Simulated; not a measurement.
# SiGeN (doublet): one geometry, many settings

What do other methods and options give for SiGeN (doublet) at this geometry, and how long do they take?

Computed with an electronic-structure code, Gaussian basis. Level: the settings change from run to run.

23 further runs of the same task are left out: 10 that didn't finish, 13 set aside as unsound or not needed.

### 1 What is computed

The geometry is a PBE0/def2-TZVP stationary point (not a proven minimum) of the parent state, kept for this charge and spin. No spin-orbit coupling is included. The filled d shell of Ge may be among the frozen orbitals whatever the setting's name suggests; the logs give the count.

3 atoms, charge 0, spin multiplicity 2.

Atoms are counted from 1 here; the program's logs count them from 0.

Bond lengths: Ge1–Si2 2.316 Å, Si2–N3 1.660 Å. Angles: Ge1–Si2–N3 180.0°.

Coordinates:

```xyz
3
charge 0, multiplicity 2
Ge    0.0000    0.0000    2.0975
Si    0.0000    0.0000   -0.2188
N     0.0000    0.0000   -1.8787
```

### 2 BCCD(T) on UHF/STO-3G

in.yaml reads:

```yaml
crystal:
  periodic: [false, false, false]
  atoms:
    - {symbol: Ge, position_ang: [0.000000, 0.000000, 2.097500]}
    - {symbol: Si, position_ang: [0.000000, 0.000000, -0.218800]}
    - {symbol: N, position_ang: [0.000000, 0.000000, -1.878700]}
basis:
  gaussian: {orbitals: STO-3G}
magnetization: {spin_polarized: true, initial_magnetization: 1}
correlation: {method: bccd_t, electrons: all}
output: {forces: true}
```

The run is started by

```bash
dft run in.yaml --threads 1 --pin off --events-out ev --progress --plain --max-ram 2393MiB
```

Log:

```text
Functional definition: HF
  name "HF"
  cite "Fock, Z. Phys. 61, 126 (1930) doi:10.1007/BF01340294"
  parent pbe
  exchange = exact_x
  correlation = 0
333 factors; integrals over basis functions are off by at most 3.5e-5 eV
mean field evaluation 1: about -65045.4781 eV, gradient 3.8e1 eV
mean field evaluation 2: about -65045.4923 eV, gradient 3.8e1 eV
mean field evaluation 4: about -65057.4801 eV, gradient 1.0e1 eV
mean field evaluation 8: about -65058.4634 eV, gradient 2.0e0 eV
mean field evaluation 16: about -65060.8593 eV, gradient 5.0e-2 eV
mean field evaluation 32: about -65060.3016 eV, gradient 1.4e-5 eV
mean field evaluation 64: about -65058.3655 eV, gradient 2.4e-1 eV
mean field evaluation 96: about -65053.9136 eV, gradient 1.5e1 eV
mean field evaluation 128: about -65055.5891 eV, gradient 5.6e-1 eV
mean field evaluation 160: about -65060.8623 eV, gradient 3.5e-3 eV
mean field evaluation 192: about -65058.6738 eV, gradient 5.6e-3 eV
mean field evaluation 224: about -65059.5587 eV, gradient 1.3e-3 eV
mean field evaluation 256: about -65058.2624 eV, gradient 2.9e-1 eV
mean field evaluation 288: about -65058.2521 eV, gradient 2.5e-1 eV
mean field evaluation 320: about -65058.1798 eV, gradient 2.8e0 eV
mean field evaluation 352: about -65057.2299 eV, gradient 7.5e-1 eV
mean field evaluation 384: about -65058.9086 eV, gradient 4.3e-1 eV
mean field evaluation 416: about -65059.0089 eV, gradient 1.0e0 eV
mean field evaluation 448: about -65058.8475 eV, gradient 1.7e0 eV
mean field evaluation 480: about -65059.0224 eV, gradient 1.1e0 eV
mean field evaluation 512: about -65057.9842 eV, gradient 3.7e0 eV
mean field evaluation 544: about -65058.2394 eV, gradient 5.0e-1 eV
mean field evaluation 576: about -65059.3996 eV, gradient 1.3e-2 eV
mean field evaluation 608: about -65055.5936 eV, gradient 2.3e-1 eV
mean field evaluation 640: about -65058.9027 eV, gradient 2.5e0 eV
mean field evaluation 672: about -65058.0006 eV, gradient 1.9e0 eV
mean field evaluation 704: about -65057.9086 eV, gradient 7.7e-3 eV
mean field evaluation 736: about -65055.4068 eV, gradient 7.8e-1 eV
mean field evaluation 768: about -65055.4172 eV, gradient 1.5e-1 eV
mean field evaluation 800: about -65059.3965 eV, gradient 4.3e-4 eV
mean field -65060.85423237 eV, -2390.9422932086 hartree, gradient 1.6e-6 eV, S^2 2.127648; 20 other end points of the search recorded, 0 dependent functions left out
determinant -65060.85423237 eV, -2390.9422932086 hartree, with singles and doubles -65064.47856487 eV, -2391.0754849712 hartree
determinant -65060.30162276 eV, -2390.9219851802 hartree, with singles and doubles -65064.28629598 eV, -2391.0684192202 hartree
determinant -65059.55867842 eV, -2390.8946824793 hartree, with singles and doubles -65064.63011462 eV, -2391.0810543221 hartree
determinant -65059.39650648 eV, -2390.8887227704 hartree, with singles and doubles -65064.41635255 eV, -2391.0731987109 hartree
determinant -65058.92602287 eV, -2390.8714328167 hartree, with singles and doubles -65063.72517885 eV, -2391.0477985460 hartree
determinant -65058.91922762 eV, -2390.8711830957 hartree, with singles and doubles -65063.97162405 eV, -2391.0568552397 hartree
determinant -65058.67381010 eV, -2390.8621641683 hartree, with singles and doubles -65062.30500153 eV, -2390.9956079919 hartree
determinant -65058.34353959 eV, -2390.8500269508 hartree, with singles and doubles -65062.51228211 eV, -2391.0032254126 hartree
determinant -65058.27425174 eV, -2390.8474806695 hartree, with singles and doubles -65062.32456805 eV, -2390.9963270483 hartree
determinant -65058.23614331 eV, -2390.8460802104 hartree, with singles and doubles -65062.41105479 eV, -2390.9995053774 hartree
determinant -65060.85423237 eV, -2390.9422932086 hartree, with singles and doubles -65064.72701922 eV, -2391.0846155005 hartree
determinant -65060.30162276 eV, -2390.9219851802 hartree, with singles and doubles -65064.62148021 eV, -2391.0807370131 hartree
determinant -65059.55867842 eV, -2390.8946824793 hartree, with singles and doubles -65064.88373215 eV, -2391.0903745944 hartree
determinant -65059.39650648 eV, -2390.8887227704 hartree, with singles and doubles -65064.69261427 eV, -2391.0833511418 hartree
determinant -65058.92602287 eV, -2390.8714328167 hartree, with singles and doubles -65064.54137725 eV, -2391.0777932838 hartree
determinant -65058.91922762 eV, -2390.8711830957 hartree, with singles and doubles -65064.58867549 eV, -2391.0795314621 hartree
determinant -65058.67381010 eV, -2390.8621641683 hartree, with singles and doubles -65062.68265101 eV, -2391.0094863544 hartree
determinant -65058.34353959 eV, -2390.8500269508 hartree, with singles and doubles -65062.79541845 eV, -2391.0136304812 hartree
determinant -65058.27425174 eV, -2390.8474806695 hartree, with singles and doubles -65062.73517721 eV, -2391.0114166565 hartree
determinant -65058.23614331 eV, -2390.8460802104 hartree, with singles and doubles -65062.54091881 eV, -2391.0042777920 hartree
reference -65060.85423237 eV, -2390.9422932086 hartree; 27, 26 occupied and 5, 6 virtual orbitals, 333 factors
second order -1.92126108 eV of doubles, -0.00000000 eV of singles
cycle   1  -3.95390339 eV  change   -8.1e-2 eV  update   1.6e-1
cycle   2  -3.98178370 eV  change   -2.8e-2 eV  update   5.1e-2
cycle   3  -3.88898675 eV  change    9.3e-2 eV  update   3.3e-2
cycle   4  -3.80614708 eV  change    8.3e-2 eV  update   2.2e-2
cycle   5  -3.75324171 eV  change    5.3e-2 eV  update   1.4e-2
cycle   6  -3.72822984 eV  change    2.5e-2 eV  update   1.0e-2
cycle   7  -3.71995869 eV  change    8.3e-3 eV  update   7.3e-3
cycle   8  -3.72247269 eV  change   -2.5e-3 eV  update   5.0e-3
cycle   9  -3.72477908 eV  change   -2.3e-3 eV  update   3.2e-3
cycle  10  -3.72340319 eV  change    1.4e-3 eV  update   2.0e-3
cycle  11  -3.72225322 eV  change    1.1e-3 eV  update   1.2e-3
cycle  12  -3.72304541 eV  change   -7.9e-4 eV  update   6.5e-4
cycle  13  -3.72397208 eV  change   -9.3e-4 eV  update   3.5e-4
cycle  14  -3.72383941 eV  change    1.3e-4 eV  update   2.3e-4
cycle  15  -3.72362394 eV  change    2.2e-4 eV  update   1.5e-4
cycle  16  -3.72356041 eV  change    6.4e-5 eV  update   1.1e-4
cycle  17  -3.72357541 eV  change   -1.5e-5 eV  update   7.3e-5
cycle  18  -3.72363132 eV  change   -5.6e-5 eV  update   5.2e-5
cycle  19  -3.72370372 eV  change   -7.2e-5 eV  update   3.6e-5
cycle  20  -3.72374342 eV  change   -4.0e-5 eV  update   2.0e-5
cycle  21  -3.72375652 eV  change   -1.3e-5 eV  update   1.3e-5
cycle  22  -3.72375351 eV  change    3.0e-6 eV  update   9.4e-6
cycle  23  -3.72375040 eV  change    3.1e-6 eV  update   5.2e-6
cycle  24  -3.72375582 eV  change   -5.4e-6 eV  update   2.9e-6
cycle  25  -3.72375901 eV  change   -3.2e-6 eV  update   1.9e-6
cycle  26  -3.72376406 eV  change   -5.1e-6 eV  update   1.2e-6
cycle  27  -3.72376723 eV  change   -3.2e-6 eV  update   7.3e-7
cycle  28  -3.72376833 eV  change   -1.1e-6 eV  update   4.3e-7
perturbative correction -0.30050197 eV, -0.0110432436 hartree
WARN: the results are in doubt because among natural orbitals full CI differs from the method by -0.133 eV
the calculation of the forces begins
Total energy: -65064.87850266 eV, -2391.0901824142 hartree
Atom 0 at     0.000000     0.000000     2.097500 Å, force     0.000000     0.000000    -0.734233 eV/Å
Atom 1 at     0.000000     0.000000    -0.218800 Å, force    -0.000000    -0.000000    -1.238785 eV/Å
Atom 2 at     0.000000     0.000000    -1.878700 Å, force     0.000000     0.000000     1.973017 eV/Å
Dipole moment:     0.000000     0.000000     0.608910 e Å
In doubt: among natural orbitals full CI differs from the method by -0.133 eV
```

Wall time 96 s (1 thread of Arm Neoverse V1, shared host).

From the report: ⟨S²⟩ of the determinant 2.128 (pure doublet: 0.75); correlation -4.0243 eV; largest double amplitude 0.15. The determinant is far from a pure spin state, so its energy mixes those of several spin states (harmless only where they are near-degenerate, as at dissociation). Mind the lines of doubt at the end of the log.

### 3 CCSD on ROHF/cc-pVDZ

in.yaml reads:

```yaml
crystal:
  periodic: [false, false, false]
  atoms:
    - {symbol: Ge, position_ang: [0.000000, 0.000000, 2.097500]}
    - {symbol: Si, position_ang: [0.000000, 0.000000, -0.218800]}
    - {symbol: N, position_ang: [0.000000, 0.000000, -1.878700]}
basis:
  gaussian: {orbitals: cc-pVDZ}
magnetization: {spin_polarized: false, initial_magnetization: 1}
correlation: {method: ccsd, electrons: valence}
scf: {omitted_lower_state_checks: [cluster_reference]}
output: {forces: true}
```

Same command.

Log:

```text
Functional definition: HF
  name "HF"
  cite "Fock, Z. Phys. 61, 126 (1930) doi:10.1007/BF01340294"
  parent pbe
  exchange = exact_x
  correlation = 0
these checks for a lower state are left out or cut short: cluster_reference
650 factors; integrals over basis functions are off by at most 6.4e-4 eV
mean field evaluation 1: about -65800.9915 eV, gradient 5.5e1 eV
mean field evaluation 2: about -65800.9954 eV, gradient 5.5e1 eV
mean field evaluation 4: about -65810.7351 eV, gradient 1.1e1 eV
mean field evaluation 8: about -65811.7967 eV, gradient 9.1e-1 eV
mean field evaluation 16: about -65811.8734 eV, gradient 2.3e-6 eV
mean field evaluation 32: about -65812.0714 eV, gradient 9.5e-6 eV
mean field evaluation 64: about -65811.6234 eV, gradient 3.3e0 eV
mean field evaluation 96: about -65812.0727 eV, gradient 1.4e-1 eV
mean field evaluation 128: about -65811.2432 eV, gradient 3.1e-1 eV
mean field evaluation 160: about -65806.9419 eV, gradient 9.4e0 eV
mean field evaluation 192: about -65811.7881 eV, gradient 8.4e-1 eV
mean field -65812.07143278 eV, -2418.5490161303 hartree, gradient 1.3e-6 eV, S^2 0.750000; 14 other end points of the search recorded, 0 dependent functions left out
15 core orbitals not correlated: weight in the atoms' cores, before any rotation towards them, 1.000 or more for the frozen orbitals, at most 0.000 for the correlated occupied ones
reference -65812.07143278 eV, -2418.5490161303 hartree; 12, 11 occupied and 32, 33 virtual orbitals, 650 factors
second order -8.50476832 eV of doubles, -0.08097206 eV of singles
cycle   1  -8.86705788 eV  change   -2.8e-1 eV  update   1.8e-1
cycle   2  -9.36816609 eV  change   -5.0e-1 eV  update   8.4e-2
cycle   3  -9.66358161 eV  change   -3.0e-1 eV  update   7.9e-2
cycle   4  -9.75339333 eV  change   -9.0e-2 eV  update   5.7e-2
cycle   5  -9.92791278 eV  change   -1.7e-1 eV  update   4.7e-2
cycle   6  -10.04875331 eV  change   -1.2e-1 eV  update   3.1e-2
cycle   7  -10.05699800 eV  change   -8.2e-3 eV  update   1.6e-2
cycle   8  -10.10800161 eV  change   -5.1e-2 eV  update   9.9e-3
cycle   9  -10.10654778 eV  change    1.5e-3 eV  update   6.0e-3
cycle  10  -10.11536839 eV  change   -8.8e-3 eV  update   3.5e-3
cycle  11  -10.11530228 eV  change    6.6e-5 eV  update   1.8e-3
cycle  12  -10.11779723 eV  change   -2.5e-3 eV  update   1.1e-3
cycle  13  -10.11743452 eV  change    3.6e-4 eV  update   7.0e-4
cycle  14  -10.11782944 eV  change   -3.9e-4 eV  update   4.7e-4
cycle  15  -10.11820965 eV  change   -3.8e-4 eV  update   2.9e-4
cycle  16  -10.11792145 eV  change    2.9e-4 eV  update   1.7e-4
cycle  17  -10.11800961 eV  change   -8.8e-5 eV  update   9.7e-5
cycle  18  -10.11800795 eV  change    1.7e-6 eV  update   5.4e-5
cycle  19  -10.11803620 eV  change   -2.8e-5 eV  update   2.9e-5
cycle  20  -10.11806911 eV  change   -3.3e-5 eV  update   1.9e-5
cycle  21  -10.11809085 eV  change   -2.2e-5 eV  update   9.6e-6
cycle  22  -10.11810513 eV  change   -1.4e-5 eV  update   6.0e-6
cycle  23  -10.11811516 eV  change   -1.0e-5 eV  update   3.4e-6
cycle  24  -10.11812109 eV  change   -5.9e-6 eV  update   1.9e-6
cycle  25  -10.11812283 eV  change   -1.7e-6 eV  update   1.0e-6
cycle  26  -10.11812516 eV  change   -2.3e-6 eV  update   6.7e-7
WARN: the results are in doubt because among natural orbitals full CI differs from the method by -0.179 eV
the calculation of the forces begins
Total energy: -65822.18955794 eV, -2418.9208503717 hartree
Atom 0 at     0.000000     0.000000     2.097500 Å, force     0.000000    -0.000000     0.642401 eV/Å
Atom 1 at     0.000000     0.000000    -0.218800 Å, force     0.000000     0.000000    -1.901026 eV/Å
Atom 2 at     0.000000     0.000000    -1.878700 Å, force     0.000000    -0.000000     1.258624 eV/Å
Dipole moment:     0.000000     0.000000     0.961954 e Å
In doubt: among natural orbitals full CI differs from the method by -0.179 eV
Checks for a lower state left out: cluster_reference
```

Run time: 22 s. Hardware: 1 thread of Arm Neoverse V1, shared host.

From the report: correlation -10.1181 eV; T1 0.116; largest double amplitude 0.16. Mind the lines of doubt at the end of the log.

(Continued in part 2 of 2.)
